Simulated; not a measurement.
# CH8AlBSn: single points with varied inputs

How do the results and run time of CH8AlBSn respond when the settings are drawn wide?

Computed with an electronic-structure code, Gaussian basis. Level: the settings change from run to run.

## Step 1: The geometry

The structure was relaxed beforehand with PBE0-D4 in a triple-zeta def2 set. Sn takes a core potential in def2 sets; no spin-orbit term is included.

SMILES `C[BH][SnH2][AlH2]`, 12 atoms, charge 0, spin multiplicity 1.

Atoms are counted from 1 here; the program's logs count them from 0.

Bond lengths: C1–B2 1.551 Å, C1–H5 1.090 Å, C1–H6 1.103 Å, C1–H7 1.095 Å, B2–Sn3 2.246 Å, B2–H8 1.199 Å, Sn3–Al4 2.659 Å, Sn3–H9 1.718 Å, Sn3–H10 1.714 Å, Al4–H11 1.589 Å, Al4–H12 1.590 Å. Angles: B2–C1–H5 116.8°, B2–C1–H6 105.6°, B2–C1–H7 111.9°, H5–C1–H6 107.6°, H5–C1–H7 109.7°, H6–C1–H7 104.4°, C1–B2–Sn3 123.6°, C1–B2–H8 118.8°, Sn3–B2–H8 117.4°, B2–Sn3–Al4 111.5°, B2–Sn3–H9 110.3°, B2–Sn3–H10 111.4°, Al4–Sn3–H9 108.1°, Al4–Sn3–H10 109.1°, H9–Sn3–H10 106.3°, Sn3–Al4–H11 121.3°, Sn3–Al4–H12 120.2°, H11–Al4–H12 118.5°.

## Step 2: wB97X-V/ANO-RCC-VTZP

Contents of in.yaml:

```yaml
crystal:
  periodic: [false, false, false]
  atoms:
    - {symbol: C, position_ang: [-1.300226, 1.794028, -0.295796]}
    - {symbol: B, position_ang: [-1.011354, 0.360912, -0.812557]}
    - {symbol: Sn, position_ang: [1.005377, -0.620678, -0.690764]}
    - {symbol: Al, position_ang: [1.315308, -1.926033, 1.604616]}
    - {symbol: H, position_ang: [-0.435699, 2.423188, -0.083627]}
    - {symbol: H, position_ang: [-1.855431, 1.662643, 0.647773]}
    - {symbol: H, position_ang: [-1.995704, 2.331432, -0.949462]}
    - {symbol: H, position_ang: [-1.924069, -0.301723, -1.220729]}
    - {symbol: H, position_ang: [2.248956, 0.558957, -0.804449]}
    - {symbol: H, position_ang: [1.252397, -1.708803, -1.992033]}
    - {symbol: H, position_ang: [1.098611, -3.497848, 1.697781]}
    - {symbol: H, position_ang: [1.678737, -1.131276, 2.933248]}
basis:
  gaussian: {orbitals: ANO-RCC-VTZP}
hamiltonian: {xc: {name: wB97X-V}}
```

Started as:

```bash
dft run in.yaml --threads 4 --pin off --events-out ev --progress --plain --max-ram 10444MiB
```

What it wrote:

```text
Functional definition: wB97X-V
  name "wB97X-V"
  cite "Mardirossian & Head-Gordon, Phys. Chem. Chem. Phys. 16, 9904 (2014) doi:10.1039/C3CP54374A"
  cite "Becke, J. Chem. Phys. 107, 8554 (1997) doi:10.1063/1.475007"
  cite "Vydrov & Van Voorhis, J. Chem. Phys. 133, 244103 (2010) doi:10.1063/1.3521275"
  parameter omega = 0.3/bohr
  parameter cx = 0.167
  parameter cx1 = 0.603
  parameter cx2 = 1.194
  parameter css0 = 0.556
  parameter css1 = -0.257
  parameter cos0 = 1.219
  parameter cos1 = -1.850
  parameter b = 6.0
  parameter c = 0.01
  exchange = spin_sum(e_x_unif_sr(omega)*poly(b97_u_x, 1 - cx, cx1, cx2)) + cx*exact_x_sr(omega) + exact_x_lr(omega)
  correlation = spin_sum(e_c_pw_same_spin*poly(b97_u_same, css0, css1))
      + integral(e_c_pw_opposite_spin*poly(b97_u_opposite, cos0, cos1)) + vv10(b, c)
2079 factors; their error is unknown
502 factors; integrals over basis functions are off by at most 1.3e-5 eV
mean field evaluation 1: about -176512.1547 eV, gradient 3.5e1 eV
mean field evaluation 2: about -176513.9271 eV, gradient 2.4e1 eV
mean field evaluation 4: about -176515.2957 eV, gradient 1.4e0 eV
mean field evaluation 8: about -176515.3954 eV, gradient 2.1e-1 eV
mean field evaluation 16: about -176515.3955 eV, gradient 9.1e-5 eV
mean field -176515.39552771 eV, -6486.8211392111 hartree, gradient 3.8e-5 eV, S^2 0.000000; 0 other end points of the search recorded, 0 dependent functions left out
reference -176515.39552362 eV, -6486.8211390605 hartree; 41, 41 occupied and 233, 233 virtual orbitals, 2079 factors
Total energy: -176515.39552362 eV, -6486.8211390605 hartree
Relativity: scalar
```

It took 28 s on 4 threads of Arm Neoverse V1, shared host; peak memory 1.3 GiB.

## Step 3: revPBE/def2-mTZVPP

Set apart from the defaults: charge -1, multiplicity 2, a point charge of 0.50 e beside it, D3(BJ) dispersion.

in.yaml, as its differences from that of step 2:

```diff
@@ -16,3 +16,5 @@
 basis:
-  gaussian: {orbitals: ANO-RCC-VTZP}
-hamiltonian: {xc: {name: wB97X-V}}
+  gaussian: {orbitals: def2-mTZVPP, point_charges: [{charge: 0.50, position_ang: [6.205, 0.963, 0.215]}]}
+total_charge: -1
+magnetization: {spin_polarized: true, initial_magnetization: 1}
+hamiltonian: {xc: {name: revPBE}, dispersion: d3bj}
```

Launched as before.

What it wrote:

```text
Functional definition: revPBE
  name "revPBE"
  cite "Zhang & Yang, Phys. Rev. Lett. 80, 890 (1998) doi:10.1103/PhysRevLett.80.890"
  cite "Perdew, Burke & Ernzerhof, Phys. Rev. Lett. 77, 3865 (1996) doi:10.1103/PhysRevLett.77.3865"
  parameter kappa = 1.245
  parameter beta = 0.06672455060314922
  exchange = pbe_x(kappa = kappa, mu = beta*pi^2/3)
  correlation = pbe_c(beta = beta)
1430 factors; their error is unknown
mean field evaluation 1: about -14266.4208 eV, gradient 3.3e1 eV
mean field evaluation 2: about -14226.2092 eV, gradient 7.1e1 eV
mean field evaluation 4: about -14271.2830 eV, gradient 1.3e1 eV
mean field evaluation 8: about -14272.8522 eV, gradient 1.3e-1 eV
mean field evaluation 16: about -14272.8194 eV, gradient 1.4e-3 eV
mean field -14272.81936081 eV, -524.5164370455 hartree, gradient 9.2e-6 eV, S^2 0.757240; 1 other end points of the search recorded, 0 dependent functions left out
reference -14272.81944163 eV, -524.5164400156 hartree; 28, 27 occupied and 108, 109 virtual orbitals, 1430 factors
Total energy: -14273.34990299 eV, -524.5359341110 hartree
```

It took 2.9 s on 4 threads of Arm Neoverse V1, shared host.

⟨S²⟩ 0.757.

## Step 4: HF/x2c-TZVPPall

in.yaml, as its differences from that of step 3:

```diff
@@ -16,5 +16,3 @@
 basis:
-  gaussian: {orbitals: def2-mTZVPP, point_charges: [{charge: 0.50, position_ang: [6.205, 0.963, 0.215]}]}
-total_charge: -1
-magnetization: {spin_polarized: true, initial_magnetization: 1}
-hamiltonian: {xc: {name: revPBE}, dispersion: d3bj}
+  gaussian: {orbitals: x2c-TZVPPall}
+hamiltonian: {xc: {name: HF}}
```

Same command.

What it wrote:

```text
Functional definition: HF
  name "HF"
  cite "Fock, Z. Phys. 61, 126 (1930) doi:10.1007/BF01340294"
  parent pbe
  exchange = exact_x
  correlation = 0
2061 factors; their error is unknown
mean field evaluation 1: about -176419.5824 eV, gradient 2.9e1 eV
mean field evaluation 2: about -176422.0413 eV, gradient 1.2e1 eV
mean field evaluation 4: about -176422.4966 eV, gradient 7.4e-1 eV
mean field evaluation 8: about -176424.3099 eV, gradient 1.5e0 eV
mean field evaluation 16: about -176416.5212 eV, gradient 2.3e1 eV
mean field -176424.31046867 eV, -6483.4738250310 hartree, gradient 6.8e-5 eV, S^2 0.000000; 0 other end points of the search recorded, 0 dependent functions left out
reference -176424.31046867 eV, -6483.4738250310 hartree; 41, 41 occupied and 235, 235 virtual orbitals, 2061 factors
Total energy: -176424.31046867 eV, -6483.4738250310 hartree
Relativity: scalar
```

Wall time 3.7 s (4 threads of Arm Neoverse V1, shared host); peak memory 0.72 GiB.

## Step 5: PBE0-DH/ANO-RCC-VTZP

Set apart from the defaults: the search for lower states set to light.

in.yaml, as its differences from that of step 4:

```diff
@@ -16,3 +16,5 @@
 basis:
-  gaussian: {orbitals: x2c-TZVPPall}
-hamiltonian: {xc: {name: HF}}
+  gaussian: {orbitals: ANO-RCC-VTZP}
+hamiltonian: {xc: {name: PBE0-DH}}
+scf: {lower_state_search: light}
+output: {forces: true}
```

The command is unchanged.

What it wrote, shortened:

```text
Functional definition: PBE0-DH
  name "PBE0-DH"
  cite "Brémond & Adamo, J. Chem. Phys. 135, 024106 (2011) doi:10.1063/1.3604569"
  cite "Perdew, Burke & Ernzerhof, Phys. Rev. Lett. 77, 3865 (1996) doi:10.1103/PhysRevLett.77.3865"
[...]
1761 factors; integrals over basis functions are off by at most 1.1e-3 eV
[...]
mean field -176500.50132315 eV, -6486.2737872889 hartree, gradient 6.5e-6 eV, S^2 0.000000; 0 other end points of the search recorded, 0 dependent functions left out
25 core orbitals not correlated: weight in the atoms' cores, before any rotation towards them, 1.000 or more for the frozen orbitals, at most 0.000 for the correlated occupied ones
reference -176500.50136450 eV, -6486.2737888087 hartree; 16, 16 occupied and 233, 233 virtual orbitals, 1761 factors
second order -29.48331269 eV of doubles, -0.00000000 eV of singles
[...]
Atom 2 at     1.005377    -0.620678    -0.690764 Å, force     0.084286    -0.004250    -0.049835 eV/Å
Atom 3 at     1.315308    -1.926033     1.604616 Å, force     0.000152    -0.026641     0.044754 eV/Å
Atom 4 at    -0.435699     2.423188    -0.083627 Å, force    -0.118776    -0.098460    -0.035617 eV/Å
Atom 5 at    -1.855431     1.662643     0.647773 Å, force     0.076894     0.009210    -0.121450 eV/Å
Atom 6 at    -1.995704     2.331432    -0.949462 Å, force     0.100384    -0.076166     0.084795 eV/Å
Atom 7 at    -1.924069    -0.301723    -1.220729 Å, force     0.078402     0.071072     0.038802 eV/Å
Atom 8 at     2.248956     0.558957    -0.804449 Å, force    -0.087318    -0.077710     0.005090 eV/Å
Atom 9 at     1.252397    -1.708803    -1.992033 Å, force    -0.021708     0.076547     0.086188 eV/Å
Atom 10 at     1.098611    -3.497848     1.697781 Å, force     0.015522     0.091101    -0.003183 eV/Å
Atom 11 at     1.678737    -1.131276     2.933248 Å, force    -0.018239    -0.048423    -0.075716 eV/Å
Dipole moment:    -0.205530     0.165586     0.084854 e Å
```

Run time: 57 s. Hardware: 4 threads of Arm Neoverse V1, shared host; peak memory 1.4 GiB.

Largest force 0.158 eV/Å, dipole 1.33 D.

## Step 6: LC-wPBE/def2-TZVPD

Options: charge -1, multiplicity 2, atoms shaken by 0.03 Å, high accuracy.

Contents of in.yaml:

```yaml
crystal:
  periodic: [false, false, false]
  atoms:
    - {symbol: C, position_ang: [-1.275771, 1.781272, -0.282127]}
    - {symbol: B, position_ang: [-1.054541, 0.392094, -0.842686]}
    - {symbol: Sn, position_ang: [1.008470, -0.641067, -0.710793]}
    - {symbol: Al, position_ang: [1.357129, -1.990639, 1.614752]}
    - {symbol: H, position_ang: [-0.464973, 2.444434, -0.041270]}
    - {symbol: H, position_ang: [-1.846016, 1.678700, 0.673133]}
    - {symbol: H, position_ang: [-2.013096, 2.330528, -0.902044]}
    - {symbol: H, position_ang: [-1.902764, -0.299993, -1.171410]}
    - {symbol: H, position_ang: [2.263509, 0.600356, -0.814007]}
    - {symbol: H, position_ang: [1.279789, -1.673895, -2.005606]}
    - {symbol: H, position_ang: [1.122930, -3.494771, 1.684463]}
    - {symbol: H, position_ang: [1.631740, -1.171866, 2.910191]}
basis:
  gaussian: {orbitals: def2-TZVPD}
total_charge: -1
magnetization: {spin_polarized: true, initial_magnetization: 1}
hamiltonian: {xc: {name: LC-wPBE}}
accuracy: high
```

The command is unchanged.

What it wrote, shortened:

```text
Functional definition: LC-wPBE
  name "LC-wPBE"
  cite "Vydrov & Scuseria, J. Chem. Phys. 125, 234109 (2006) doi:10.1063/1.2409292"
  cite "Heyd & Scuseria, J. Chem. Phys. 120, 7274 (2004) doi:10.1063/1.1668634"
  cite "Ernzerhof & Perdew, J. Chem. Phys. 109, 3313 (1998) doi:10.1063/1.476928"
  cite "Perdew, Burke & Ernzerhof, Phys. Rev. Lett. 77, 3865 (1996) doi:10.1103/PhysRevLett.77.3865"
  parent pbe
[...]
4335 factors; integrals over basis functions are off by at most 3.9e-9 eV
1215 factors; integrals over basis functions are off by at most 1.6e-9 eV
[...]
mean field -14269.74154580 eV, -524.4033294299 hartree, gradient 7.4e-8 eV, S^2 0.775278; 2 other end points of the search recorded, 0 dependent functions left out
reference -14269.74154580 eV, -524.4033294299 hartree; 28, 27 occupied and 217, 218 virtual orbitals, 4335 factors
Total energy: -14269.74154580 eV, -524.4033294299 hartree
```

Run time: 46 s. Hardware: 4 threads of Arm Neoverse V1, shared host; peak memory 2.4 GiB.

⟨S²⟩ 0.775.

(Part 1 of 2 ends here.)
